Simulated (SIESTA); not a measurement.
Slab: CrAu2O2, a slab with vacuum.

```
CELL_PARAMETERS angstrom
3.01505 0.00000 0.00000
-1.50752 2.61111 0.00000
0.00000 0.00000 21.11432
ATOMIC_POSITIONS crystal
Au 0.66667 0.33333 0.35521
O 0.66667 0.33333 0.45362
Cr 0.00000 0.00000 0.50000
O 0.33333 0.66667 0.54638
Au 0.33333 0.66667 0.64479
```

Alike in all runs: program SIESTA 5.4.2; functional PBE; potentials or basis PseudoDojo 0.4 standard (PBE files); basis DZP (energy shift 0.003 Ry; two zetas on semicore shells); grid cutoff 800 Ry; energy shift 0.003 Ry; k mesh 10 × 10 × 1; occupations fermi-dirac, width 0.05 eV.

The same cell was started in several ways:

| start | free energy over the lowest (meV/atom) | net moment (μB) | site or absolute moments (μB) | gap |
| --- | --- | --- | --- | --- |
| collinear spin, zero start | 223.2 | 0.00 | - | none (metal or under the smearing width) |
| collinear spin, fm_larger start of up to 4.5 μB | 0.0 | 2.45 | Au -0.09; O -0.12; Cr +2.87 | none (metal or under the smearing width) |
| collinear spin, ferromagnetic start of up to 3 μB | 0.0 | 2.45 | Au -0.09; O -0.12; Cr +2.87 | none (metal or under the smearing width) |
| non-collinear spin, random start of up to 1.74 μB | 0.0 | 2.45 | - | none (metal or under the smearing width) |

The spin-polarised runs without a constraint all converged, yet they end up to 223 meV/atom apart: a converged run can sit in a state that isn't the lowest. A still lower state may exist.

Caveats: the cell is far from rest, so the order of the states can change on relaxing; the basis of atomic orbitals isn't converged, which shifts pressures, moduli and gaps; semilocal functionals often make such compounds metallic where correlation or magnetic order opens a gap, which also shifts bond lengths.

Run times: 4 timed runs behind this (PBE single point; inputs of 5 atoms) took 2.4 to 6 min of wall time each, on one thread of Arm Neoverse V2. Launch command of the longest: `siesta CrAu2O2.fdf > CrAu2O2.out 2>&1`. The hosts were shared with other jobs, which can slow a run.
